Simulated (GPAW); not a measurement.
# Si (I4/mmm) in GPAW: single point with PBE

Aim: the single point of Si with PBE.

Everything below comes from runs of GPAW 26.7.0. Logs are shortened: lines on timing, memory, paths and dates and some standing lists are left out, and cuts for length are marked. The log counts tension as positive stress, the text compression.

## (1) The crystal as given

Symmetry: I4/mmm, No. 139, tetragonal system. The conventional cell has a = 6.651 Å, b = 6.651 Å, c = 3.845 Å, α = 90.00°, β = 90.00°, γ = 90.00°. Around Si (site symmetry m2m) lie 4 Si at 2.34 to 2.38 Å.

This isn't the form of Si at room conditions, which is diamond.

## (2) Single point, PBE

Contents of Si.xyz:

```xyz
4
Lattice="-3.3254442900 3.3254442900 1.9223856600 3.3254442900 -3.3254442900 1.9223856600 3.3254442900 3.3254442900 -1.9223856600" Properties=species:S:1:pos:R:3 pbc="T T T"
Si    -2.1362583620      2.1362583620      1.9223856600
Si     2.1362583620     -2.1362583620      1.9223856600
Si     2.1362583620      2.1362583620      1.9223856600
Si     1.1891859280      1.1891859280      0.0000000000
```

Potentials or basis: GPAW PAW data sets (gpaw-data 1.2.1), pw.

Command:

```sh
$ OMP_NUM_THREADS=1 gpaw run Si.xyz -p 'mode=PW(600),xc=PBE,kpts={size:(8,8,8),gamma:True},occupations={name:fermi-dirac,width:0.05},nbands=18,convergence={density:1e-05,energy:1e-05},maxiter=150,txt=gpaw.txt' --properties efs -w gs.gpw
```

Log:

```text
__  _  _
 | _ |_)|_||  |
 |__||  | ||/\| - 26.7.0

Input parameters:
  mode=PW(ecut=600.0),
  convergence={'density': 1e-05, 'energy': 1e-05},
  kpts=MonkhorstPack(size=[8, 8, 8], gamma=True),
  maxiter=150,
  nbands=18,
  occupations=Occupations(name='fermi-dirac', width=0.05),
  xc=XC(name='PBE')

Diagonalizing LCAO Hamiltonian
Converting LCAO to pw mode

          Si        Si

                 Si

Atoms  # Å, Bohr magnetons
|   | symbol |         x |         y |        z |    initial magnetic moments |
|---|--------|-----------|-----------|----------|-----------------------------|
| 0 |     Si | -2.136258 |  2.136258 | 1.922386 | ( 0.0000,  0.0000,  0.0000) |
| 1 |     Si |  2.136258 | -2.136258 | 1.922386 | ( 0.0000,  0.0000,  0.0000) |
| 2 |     Si |  2.136258 |  2.136258 | 1.922386 | ( 0.0000,  0.0000,  0.0000) |
| 3 |     Si |  1.189186 |  1.189186 | 0.000000 | ( 0.0000,  0.0000,  0.0000) |

Unit cell  # Å
| periodic |         x |         y |         z |  lengths |     angles |
|----------|-----------|-----------|-----------|----------|------------|
|      yes | -3.325444 |  3.325444 |  1.922386 | 5.080623 |  98.231229 |
|      yes |  3.325444 | -3.325444 |  1.922386 | 5.080623 |  98.231229 |
|      yes |  3.325444 |  3.325444 | -1.922386 | 5.080623 | 135.533751 |

Number of symmetries: 16
Symmetry operations  # r_c * U_cc + t_c -> r_c
|    | kind |            matrix            |
|----|------|------------------------------|
|  0 |  σ   |  1, 1, 1,  0, 0,-1,  0,-1, 0 |
|  1 |  C4  |  1, 1, 1,  0, 0,-1, -1, 0, 0 |
|  2 |  E   |  1, 0, 0,  0, 1, 0,  0, 0, 1 |
|  3 |  σ   |  1, 0, 0,  0, 1, 0, -1,-1,-1 |
|  4 |  σ   |  0, 1, 0,  1, 0, 0,  0, 0, 1 |
|  5 |  C2  |  0, 1, 0,  1, 0, 0, -1,-1,-1 |
|  6 |  C2  |  0, 0, 1, -1,-1,-1,  1, 0, 0 |
|  7 |  S4  |  0, 0, 1, -1,-1,-1,  0, 1, 0 |
|  8 |  C4  |  0, 0,-1,  1, 1, 1,  0,-1, 0 |
|  9 |  σ   |  0, 0,-1,  1, 1, 1, -1, 0, 0 |
| 10 |  σ   |  0,-1, 0, -1, 0, 0,  1, 1, 1 |
| 11 |  C2  |  0,-1, 0, -1, 0, 0,  0, 0,-1 |
| 12 |  C2  | -1, 0, 0,  0,-1, 0,  1, 1, 1 |
| 13 |  i   | -1, 0, 0,  0,-1, 0,  0, 0,-1 |
| 14 |  S4  | -1,-1,-1,  0, 0, 1,  1, 0, 0 |
| 15 |  C2  | -1,-1,-1,  0, 0, 1,  0, 1, 0 |

BZ-sampling:
  Number of BZ points: 512
  Number of IBZ points: 59

  Monkhorst-Pack size: [8, 8, 8]
  Monkhorst-Pack shift: [0.0625, 0.0625, 0.0625]

K-points  # in reciprocal-cell coordinates
|     |                                coordinates |     weight |
|-----|--------------------------------------------|------------|
|   0 | (  0.00000000,   0.00000000,   0.00000000) | 0.00195312 |
|   1 | (  0.12500000,  -0.12500000,   0.00000000) | 0.00781250 |
|   2 | (  0.12500000,  -0.12500000,   0.12500000) | 0.00781250 |
|   3 | (  0.12500000,   0.00000000,   0.00000000) | 0.01562500 |
|   4 | (  0.12500000,   0.12500000,  -0.12500000) | 0.00390625 |
|   5 | (  0.25000000,  -0.25000000,   0.00000000) | 0.00781250 |
|   6 | (  0.25000000,  -0.25000000,   0.12500000) | 0.01562500 |
|   7 | (  0.25000000,  -0.25000000,   0.25000000) | 0.00781250 |
|   8 | (  0.25000000,  -0.12500000,   0.00000000) | 0.03125000 |
|   9 | (  0.25000000,  -0.12500000,   0.12500000) | 0.01562500 |
| ... |                                            |            |
|  58 | (  0.50000000,   0.50000000,   0.50000000) | 0.00195312 |

Plane wave coefficients: 2876
Cutoff: 600.0 eV

Spin-components: 1 (collinear spins)
Bands:           18
Projectors:      20
Spin-degeneracy: 2
Datatype:        complex128

Parallelization:
  kpt:    1
  domain: 1
  band:   1

Density:
  Valence electrons: 16.0
  Components: 1
  Grid points: [30 30 30]
  Charge: 0.0  # |e|

Potential:
  Grid points: [30 30 30]

species:
  Si:
    name:    Silicon
    Z:       14.0
    valence: 4
    core:    10
    charge:  0.0  # [|e|]
    compensation charges:
      type: gauss
      rc: 0.33  # [Å]
      lmax: 2
    cutoffs:
      filter: 1.86  # [Å]
      core: 2.06  # [Å]
    projectors
    | kind |    occ | energy [eV] | rcut [Å] |
    |------|--------|-------------|----------|
    |   3s |  2.000 |     -10.812 |    1.058 |
    |   3p |  2.000 |      -4.081 |    1.058 |
    |    s |        |      16.399 |    1.058 |
    |    p |        |      23.130 |    1.058 |
    |    d |        |       0.000 |    1.058 |

    Using partial waves for Si as LCAO basis

Reference energy: -31545.377001  # eV

eigensolver:
  PPCG
  Converge bands: occupied
  niter=2

density mixing:
  MSR1-Mixer
  Pratt-step length: 0.05
  Maximum mixing coefficient: 0.75
  Old densities: 10
  SVD Regularization: 0.005
  Good broyden scale: 1.0
  Trust region scale: 1.0
  Backstep threshold: 4.0
  History deletion threshold: 6.0
  Fourier metric: weight=20.0, sigma=0.015

occupation numbers:
  Fermi-Dirac:
    width: 0.0500  # eV

poisson solver:
  ecut: 4800.0  # eV

xc functional:
  name: PBE with 2 nearest neighbor stencil

convergence criteria:
- Maximum integral of absolute [dens]ity change: 1e-05 electrons / valence electron
- Maximum [total energy] change in last 3 cyles: 1e-05 eV / valence electron
- Maximum integral of absolute [eigenst]ate change: 4e-08 eV^2 / valence electron
maximum number of iterations: 150

SCF iterations
|iter     | |      energy | eigst |  dens |
|---------|-|-------------|-------|-------|
|iter:   1| |  -21.422024 | -0.03 |       |
|iter:   2| |  -21.399539 | -2.24 | -0.80 |
|iter:   3| |  -21.188009 | -2.12 | -0.83 |
|iter:   4| |  -21.185141 | -3.03 | -1.48 |
|iter:   5| |  -21.185781 | -4.66 | -2.26 |
|iter:   6| |  -21.185942 | -5.59 | -2.70 |
|iter:   7| |  -21.185951 | -6.89 | -3.40 |
|iter:   8| |  -21.185952c| -8.01c| -4.03 |
|iter:   9| |  -21.185952c| -8.07c| -4.84 |
|iter:  10| |  -21.185952c| -9.03c| -5.55c|

Converged in 10 steps
Energy contributions relative to reference atoms: (reference = -31545.377001)

Energy contributions:
  Kinetic:          29.335860
  Coulomb:         -25.775127
  Zero:             -0.048895
  External:          0.000000
  Xc:              -24.697646
  Entropy:          -0.000288
  Spinorbit:         0.000000
  ----------------------------
  Free energy:     -21.186096
  Extrapolated:    -21.185952

dipole moment: (-14.458621, -14.458621, 8.358285)  # |e|*Ang

Fermi level: 5.090
Eigenvalues  # (at kpt = [0.000, 0.000, 0.000])
| band index |      eig [eV] | occ [0-2] |
|------------|---------------|-----------|
|          0 |        -7.088 |     2.000 |
|          1 |        -2.866 |     2.000 |
|          2 |        -0.608 |     2.000 |
|          3 |        -0.608 |     2.000 |
|          4 |         1.205 |     2.000 |
|          5 |         3.470 |     2.000 |
|          6 |         3.470 |     2.000 |
|          7 |         4.404 |     2.000 |
|          8 |         6.383 |     0.000 |
|          9 |         6.556 |     0.000 |
|         10 |         6.556 |     0.000 |
|         11 |         7.268 |     0.000 |
|         12 |         7.268 |     0.000 |
|         13 |         8.194 |     0.000 |
|         14 |        10.438 |     0.000 |
|         15 |        11.946 |     0.000 |
|        ... |               |           |
|         17 |        15.159 |     0.000 |

Gap: 0.256 eV
Transition (v -> c):
  (s=0, k=58, n=7, [0.50, 0.50, 0.50]) -> (s=0, k=14, n=8, [0.25, 0.25, 0.25])
Direct/indirect transitions are different
Direct gap: 0.385 eV
Transition at: (s=0, k=58, n=7, [0.50, 0.50, 0.50])

Forces  # eV/Ang
|        x |        y |        z |
|----------|----------|----------|
| -0.00311 |  0.00311 |  0.00000 |  # Si   0
|  0.00311 | -0.00311 |  0.00000 |  # Si   1
|  0.00311 |  0.00311 |  0.00000 |  # Si   2
| -0.00311 | -0.00311 | -0.00000 |  # Si   3

Stress tensor  # eV/Ang^3
|         x |         y |         z |
|-----------|-----------|-----------|
| -0.010166 |  0.000000 | -0.000000 |
|  0.000000 | -0.010166 | -0.000000 |
| -0.000000 | -0.000000 | -0.010243 |

# Writing to gs.gpw (mode='')
```

Wall time 1.8 min (1 thread of Arm Neoverse N1, shared host); peak memory 0.24 GiB.

What came out:

```yaml
Free_energy: -21.1861 eV
Pressure: 1.6 GPa
Largest_force: 0.004 eV/Å
Band_gap_on_the_k_mesh: 0.26 eV, indirect (least direct gap 0.38 eV)
```

Forces on the atoms (eV/Å):
```
Si  -0.003  0.003  0.000
Si   0.003 -0.003  0.000
Si   0.003  0.003  0.000
Si  -0.003 -0.003  0.000
```

Levels at points of the mesh, in eV from the valence-band top:
| k point | band 5 | band 6 | band 7 | band 8 | band 9 | band 10 | band 11 | band 12 |
| --- | --- | --- | --- | --- | --- | --- | --- | --- |
| (0.00, 0.00, 0.00) | -3.76 | -1.50 | -1.50 | -0.56 | 1.42 | 1.59 | 1.59 | 2.30 |
| (0.50, 0.00, 0.50) | -4.35 | -3.49 | -2.38 | -1.43 | 0.85 | 2.37 | 3.05 | 3.49 |
| (0.50, 0.50, 0.00) | -2.84 | -2.01 | -1.88 | -1.63 | 1.62 | 1.91 | 1.97 | 3.98 |
| (0.50, 0.50, 0.50) | -2.94 | -0.23 | 0.00 | 0.00 | 0.38 | 3.20 | 3.48 | 4.01 |
